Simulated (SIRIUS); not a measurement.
# TeAs (Fm-3m) in SIRIUS: equation of state

Aim: energy against volume of TeAs in PBEsol, for its equilibrium volume and stiffness.

Program: SIRIUS 7.10.0. These are calculated values, not measurements. Logs are shortened: lines on timing, memory, paths and dates and some standing lists are left out, and cuts for length are marked. The log counts tension as positive stress, the text compression.

**1. The structure**

Symmetry: Fm-3m, No. 225, cubic system. Conventional cell: a = 5.935 Å, b = 5.935 Å, c = 5.935 Å, α = 90.00°, β = 90.00°, γ = 90.00°. Te (site symmetry m-3m) is surrounded by 6 As at 2.97 Å. As (site symmetry m-3m) is surrounded by 6 Te at 2.97 Å.

The cell comes from a database or a generator and needn't be the stable form of this composition.

**2. Single point, PBEsol, 24.57 Å³/atom (volume scaled by 0.94)**

sirius.json

```json
{
  "control": {
    "processing_unit": "cpu",
    "verbosity": 2,
    "num_bands_to_print": 24,
    "print_forces": true,
    "print_stress": true
  },
  "parameters": {
    "electronic_structure_method": "pseudopotential",
    "xc_functionals": ["XC_GGA_X_PBE_SOL", "XC_GGA_C_PBE_SOL"],
    "gk_cutoff": 9.2,
    "pw_cutoff": 18.4,
    "ngridk": [8, 8, 8],
    "shiftk": [0, 0, 0],
    "smearing": "fermi_dirac",
    "smearing_width": 0.0018374661,
    "num_bands": 24,
    "num_mag_dims": 0,
    "num_dft_iter": 100,
    "energy_tol": 1e-08,
    "density_tol": 1e-06
  },
  "iterative_solver": {
    "type": "davidson",
    "min_tolerance": 1e-09,
    "tolerance_scale": [0.1, 0.25]
  },
  "mixer": {
    "type": "anderson",
    "beta": 0.7,
    "max_history": 8
  },
  "settings": {
    "tol_ne": 1e-10,
    "pseudo_grid_cutoff": 6.5
  },
  "unit_cell": {
    "lattice_vectors": [
      [0.0, 0.707106781187, 0.707106781187],
      [0.707106781187, 0.0, 0.707106781187],
      [0.707106781187, 0.707106781187, 0.0]
    ],
    "lattice_vectors_scale": 7.7691167919,
    "atom_coordinate_units": "lattice",
    "atom_types": ["Te", "As"],
    "atom_files": {
      "As": "As.json",
      "Te": "Te.json"
    },
    "atoms": {
      "Te": [
        [0.5, 0.5, 0.5]
      ],
      "As": [
        [0.0, 0.0, 0.0]
      ]
    }
  }
}
```

Potentials or basis: PseudoDojo 0.4.1 PBEsol standard (scalar relativistic).

Launch:

```console
> upf_to_json As.upf
> upf_to_json Te.upf
> OMP_NUM_THREADS=1 sirius.scf --input=sirius.json --output=out.json --task=0
```

The program printed:

```text
[info] SIRIUS version : 7.10.0
[info] number of MPI ranks           : 1
[info] MPI grid                      : 1 1
[info] maximum number of OMP threads : 1
[fft] FFT context for density and potential
[fft] =====================================
[fft]   comm size                             : 1
[fft]   plane wave cutoff                     : 18.4
[fft]   grid size                             : 48 48 48   total : 110592
[fft]   grid limits                           : -23 24   -23 24   -23 24
[fft]   number of G-vectors within the cutoff : 17479
[fft]   local number of G-vectors             : 17479
[fft]   number of G-shells                    : 938
[fft] FFT context for coarse grid
[fft] =====================================
[fft]   comm size                             : 1
[fft]   plane wave cutoff                     : 18.4
[fft]   grid size                             : 48 48 48   total : 110592
[fft]   grid limits                           : -23 24   -23 24   -23 24
[fft]   number of G-vectors within the cutoff : 17479
[fft]   local number of G-vectors             : 17479
[fft]   number of G-shells                    : 938
[unit cell] lattice vectors
[unit cell]   a1 :       0.0000000000      5.4935951674      5.4935951674
[unit cell]   a2 :       5.4935951674      0.0000000000      5.4935951674
[unit cell]   a3 :       5.4935951674      5.4935951674      0.0000000000
[unit cell] reciprocal lattice vectors
[unit cell]   b1 :      -0.5718646092      0.5718646092      0.5718646092
[unit cell]   b2 :       0.5718646092     -0.5718646092      0.5718646092
[unit cell]   b3 :       0.5718646092      0.5718646092     -0.5718646092
[unit cell] unit cell volume :       331.58887608 [a.u.^3]
[unit cell] 1/sqrt(omega)    :         0.05491614
[unit cell] MT volume        :         0.00000000 ( 0.00%)
[unit cell] IT volume        :       331.58887608 (100.00%)
[unit cell] number of atom types : 2
[unit cell] type id : 0 symbol : Te mt_radius :  12.930000 num_atoms : 1
[unit cell] type id : 1 symbol : As mt_radius :  13.410000 num_atoms : 1
[unit cell] total number of atoms : 2
[unit cell] number of symmetry classes : 2
[unit cell] number of PAW atoms : 0
[unit cell] atom id  type id  class id             position                      vector_field
[... 301 lines left out ...]
[diagonalize] ik:   28   -0.951140   -0.951140   -0.951112   -0.951047   -0.951039   -0.899273   -0.899273   -0.899252   -0.899251   -0.899224    0.002716    0.025665    0.204665    0.204665    0.385496    0.404143    0.613595    0.613595    0.624879    0.624879    0.840927    0.865469    0.923389    0.923402
[find] Charges and magnetic moments
[find] --------------------------------------------------------------------------------
[find] total charge          : 31.000000
[find] Energy
[find] --------------------------------------------------------------------------------
[find] valence_eval_sum               :     -16.31224535
[find] <rho|V^{XC}>                   :     -30.98995316
[find] <rho|E^{XC}>                   :     -47.90503589
[find] <mag|B^{XC}>                   :       0.00000000
[find] <rho|V^{H}>                    :     106.43417291
[find] one-electron contribution      :     -91.75646510 (Ha),    -183.51293020 (Ry)
[find] hartree contribution           :      53.21708646
[find] xc contribution                :     -47.90503589
[find] ewald contribution             :    -124.16233629
[find] PAW contribution               :       0.00000000
[find] smearing (-TS)                 :      -0.00033676
[find] SCF correction                 :       0.00001859
[find] Total energy                   :    -210.60673223 (Ha),    -421.21346446 (Ry)
[find] Free energy (E-TS)             :    -210.60706899 (Ha),    -421.21413797 (Ry)
[find] band gap (eV)                  :       0.00000000
[find] Efermi                         :       0.42538249
[find] iteration : 9, RMS : 2.782206498172e-07, energy difference : 8.910774340620e-10
[find] Hartree energy of density residual : 1.390322799520e-11
[find] bands are converged : false
[find] iterative solver converged : true
[find] converged after 10 SCF iterations!
[find] Charges and magnetic moments
[find] --------------------------------------------------------------------------------
[find] total charge          : 31.000000
[find] Energy
[find] --------------------------------------------------------------------------------
[find] valence_eval_sum               :     -16.31224535
[find] <rho|V^{XC}>                   :     -30.98995316
[find] <rho|E^{XC}>                   :     -47.90503589
[find] <mag|B^{XC}>                   :       0.00000000
[find] <rho|V^{H}>                    :     106.43417291
[find] one-electron contribution      :     -91.75646510 (Ha),    -183.51293020 (Ry)
[find] hartree contribution           :      53.21708646
[find] xc contribution                :     -47.90503589
[find] ewald contribution             :    -124.16233629
[find] PAW contribution               :       0.00000000
[find] smearing (-TS)                 :      -0.00033676
[find] SCF correction                 :       0.00001859
[find] Total energy                   :    -210.60673223 (Ha),    -421.21346446 (Ry)
[find] Free energy (E-TS)             :    -210.60706899 (Ha),    -421.21413797 (Ry)
[find] band gap (eV)                  :       0.00000000
[find] Efermi                         :       0.42538249
[ground_state] === stress tensor components [kbar] ===
[ground_state] === stress_kin ===
[ground_state] -78760.730536   -0.000000   -0.000000
[ground_state]    -0.000000-78760.730536    0.000000
[ground_state]    -0.000000    0.000000-78760.730536
[ground_state] === stress_har ===
[ground_state] -15739.375342   -0.000000   -0.000000
[ground_state]    -0.000000-15739.375342    0.000000
[ground_state]    -0.000000    0.000000-15739.375342
[ground_state] === stress_ewald ===
[ground_state] 36721.995589    0.000000   -0.000000
[ground_state]     0.00000036721.995589   -0.000000
[ground_state]    -0.000000   -0.00000036721.995589
[ground_state] === stress_vloc ===
[ground_state] -3876.417411   -0.000000    0.000000
[ground_state]    -0.000000-3876.417411    0.000000
[ground_state]     0.000000    0.000000-3876.417411
[ground_state] === stress_xc ===
[ground_state] -14781.325366   -0.000000    0.000000
[ground_state]    -0.000000-14781.325366    0.000000
[ground_state]     0.000000    0.000000-14781.325366
[ground_state] === stress_core ===
[ground_state] 24215.403193    0.000000   -0.000000
[ground_state]     0.00000024215.403193   -0.000000
[ground_state]    -0.000000   -0.00000024215.403193
[ground_state] === stress_nonloc ===
[ground_state] 52204.591578    0.000000    0.000000
[ground_state]     0.00000052204.591578   -0.000000
[ground_state]     0.000000   -0.00000052204.591578
[ground_state] === stress_us_nl ===
[ground_state] 52204.591578    0.000000    0.000000
[ground_state]     0.00000052204.591578   -0.000000
[ground_state]     0.000000   -0.00000052204.591578
[ground_state] === stress_total ===
[ground_state]   -15.858295   -0.000000   -0.000000
[ground_state]    -0.000000  -15.858295    0.000000
[ground_state]    -0.000000    0.000000  -15.858295
[ground_state] ==== total Forces in Ha/bohr =====
[ground_state] atom:    0, force:       0.0000000      0.0000000      0.0000000
[... 14 lines left out ...]
[ground_state] atom:    0, force:       0.0000000      0.0000000      0.0000000
[ground_state] atom:    1, force:       0.0000000      0.0000000      0.0000000
[~DFT_ground_state] local op. applied: 16464
[~DFT_ground_state] evp. work count: 2748.48
[~DFT_ground_state] number of iterative solver steps: 1175
```

Run time: 63 s. Hardware: 1 thread of Arm Neoverse V1, shared host; peak memory 0.41 GiB.

What came out:

| Quantity | Value |
| --- | --- |
| Free energy | -5730.9103 eV |
| Pressure | 1.6 GPa |
| Band gap on the k mesh | none (metal or under the smearing width) |

**3. Single point, PBEsol, 25.09 Å³/atom (volume scaled by 0.96)**

Edit sirius.json of step 2 so:

```diff
@@ -43,3 +43,3 @@
     ],
-    "lattice_vectors_scale": 7.7691167919,
+    "lattice_vectors_scale": 7.8238306846,
     "atom_coordinate_units": "lattice",
```

Potentials or basis: PseudoDojo 0.4.1 PBEsol standard (scalar relativistic).

Launch:

```console
> upf_to_json As.upf
> upf_to_json Te.upf
> OMP_NUM_THREADS=1 sirius.scf --input=sirius.json --output=out.json --task=0
```

Wall time 64 s (1 thread of Arm Neoverse V1, shared host); peak memory 0.46 GiB.

Results (log left out):

| Property | Result |
| --- | --- |
| Free energy | -5730.9155 eV |
| Pressure | 0.0 GPa |
| Band gap on the k mesh | none (metal or under the smearing width) |

**4. Single point, PBEsol, 25.61 Å³/atom (volume scaled by 0.98)**

Edit sirius.json of step 3 so:

```diff
@@ -43,3 +43,3 @@
     ],
-    "lattice_vectors_scale": 7.8238306846,
+    "lattice_vectors_scale": 7.8777898428,
     "atom_coordinate_units": "lattice",
```

Launch:

```console
> upf_to_json As.upf
> upf_to_json Te.upf
> OMP_NUM_THREADS=1 sirius.scf --input=sirius.json --output=out.json --task=0
```

Run time: 75 s. Hardware: 1 thread of Arm Neoverse V1, shared host; peak memory 0.45 GiB.

The run converged. Its results:

- Free energy: -5730.9109 eV
- Pressure: -1.4 GPa
- Band gap on the k mesh: none (metal or under the smearing width)

**5. Single point, PBEsol, 26.14 Å³/atom**

Edit sirius.json of step 4 so:

```diff
@@ -43,3 +43,3 @@
     ],
-    "lattice_vectors_scale": 7.8777898428,
+    "lattice_vectors_scale": 7.9310197672,
     "atom_coordinate_units": "lattice",
```

Launch:

```console
> upf_to_json As.upf
> upf_to_json Te.upf
> OMP_NUM_THREADS=1 sirius.scf --input=sirius.json --output=out.json --task=0
```

Wall time 76 s (1 thread of Arm Neoverse V1, shared host); peak memory 0.42 GiB.

Results (log left out):

- Free energy: -5730.8975 eV
- Pressure: -2.7 GPa
- Band gap on the k mesh: none (metal or under the smearing width)

**6. Single point, PBEsol, 26.66 Å³/atom (volume scaled by 1.02)**

Edit sirius.json of step 5 so:

```diff
@@ -43,3 +43,3 @@
     ],
-    "lattice_vectors_scale": 7.9310197672,
+    "lattice_vectors_scale": 7.9835446076,
     "atom_coordinate_units": "lattice",
```

Potentials or basis: PseudoDojo 0.4.1 PBEsol standard (scalar relativistic).

Launch:

```console
> upf_to_json As.upf
> upf_to_json Te.upf
> OMP_NUM_THREADS=1 sirius.scf --input=sirius.json --output=out.json --task=0
```

Run time: 77 s. Hardware: 1 thread of Arm Neoverse V1, shared host; peak memory 0.43 GiB.

Results (log left out):

- Free energy: -5730.8764 eV
- Pressure: -3.8 GPa
- Band gap on the k mesh: none (metal or under the smearing width)

**7. Single point, PBEsol, 27.18 Å³/atom (volume scaled by 1.04)**

Edit sirius.json of step 6 so:

```diff
@@ -43,3 +43,3 @@
     ],
-    "lattice_vectors_scale": 7.9835446076,
+    "lattice_vectors_scale": 8.0353872591,
     "atom_coordinate_units": "lattice",
```

Launch:

```console
> upf_to_json As.upf
> upf_to_json Te.upf
> OMP_NUM_THREADS=1 sirius.scf --input=sirius.json --output=out.json --task=0
```

Run time: 78 s. Hardware: 1 thread of Arm Neoverse V1, shared host; peak memory 0.43 GiB.

The run converged. Its results:

* Free energy: -5730.8482 eV
* Pressure: -4.8 GPa
* Band gap on the k mesh: none (metal or under the smearing width)

**8. Single point, PBEsol, 27.70 Å³/atom (volume scaled by 1.06)**

Edit sirius.json of step 7 so:

```diff
@@ -43,3 +43,3 @@
     ],
-    "lattice_vectors_scale": 8.0353872591,
+    "lattice_vectors_scale": 8.0865694495,
     "atom_coordinate_units": "lattice",
```

Launch:

```console
> upf_to_json As.upf
> upf_to_json Te.upf
> OMP_NUM_THREADS=1 sirius.scf --input=sirius.json --output=out.json --task=0
```

It took 79 s on 1 thread of Arm Neoverse V1, shared host; peak memory 0.43 GiB.

It converged, with:

* Free energy: -5730.8138 eV
* Pressure: -5.7 GPa
* Band gap on the k mesh: none (metal or under the smearing width)

**9. Equation of state, PBEsol**

Potentials or basis: PseudoDojo 0.4.1 PBEsol standard (scalar relativistic).

This step only gathers the single runs of the series.

What came out:

| Quantity | Value |
| --- | --- |
| Equilibrium volume | 25.10 Å³/atom |
| Bulk modulus | 72 GPa |
| Pressure derivative of the bulk modulus | 4.4 |

Energy against volume, from the lowest point:
```tsv
volume (Å³/atom)	energy (meV/atom)
24.568	2.59
25.091	0.00
25.614	2.30
26.136	8.97
26.659	19.56
27.182	33.64
27.705	50.82
```
